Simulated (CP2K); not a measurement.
The system is TeAs.

```xyz
2
Lattice="4.1969 0.0000 0.0000 2.0985 3.6346 0.0000 2.0985 1.2115 3.4268" Properties=species:S:1:pos:R:3 pbc="T T T"
Te    4.1969    2.4231    1.7134
As    0.0000    0.0000    0.0000
```

The cell comes from a database or a generator and needn't be the stable form of this composition.

- Program: CP2K 2026.2
- Task: single point
- Functional: PBEsol
- Potentials or basis: POTENTIAL_UZH Te GTH-PBE-q6, As GTH-PBE-q5; TZVP-MOLOPT-PBE-GTH basis
- Density cutoff: 6123 eV
- k mesh: 8 × 8 × 8
- Occupations: fermi-dirac, width 0.05 eV
- Spin: no spin polarisation

On this cell: pressure -0.8 GPa; largest force zero by symmetry; band gap on the k mesh none (metal or under the smearing width).

The same run follows on a disturbed copy (atoms moved at random, drawn with an rms of 0.05 Å):

```
CELL_PARAMETERS angstrom
4.19691 0.00000 0.00000
2.09846 3.63463 0.00000
2.09846 1.21154 3.42677
ATOMIC_POSITIONS crystal
Te 0.50533 0.49467 0.48366
As 0.00729 0.00267 0.99017
```

Q: What does the disturbed cell give?

A: The energy (extrapolated to zero smearing) moves by +3.3 meV/atom; pressure -0.7 GPa; largest force 0.228 eV/Å; band gap on the k mesh none (metal or under the smearing width).

Forces in eV/Å, atoms in the order of the input:
```
Te   0.151  0.145  0.088
As  -0.151 -0.145 -0.088
```

Caveats: the potentials were made for another functional, which shifts forces and pressure; the basis of atomic orbitals isn't converged, which shifts pressures, moduli and gaps.

Of two timed runs behind this (PBEsol single point; inputs of 2 atoms), the shorter needed 18 s of wall time and the longer 26 s, on one thread of Arm Neoverse N1. Launch command: `OMP_NUM_THREADS=1 cp2k.psmp -i teas_scf.inp -o teas_scf.out`. The hosts were shared, so the times are rough.
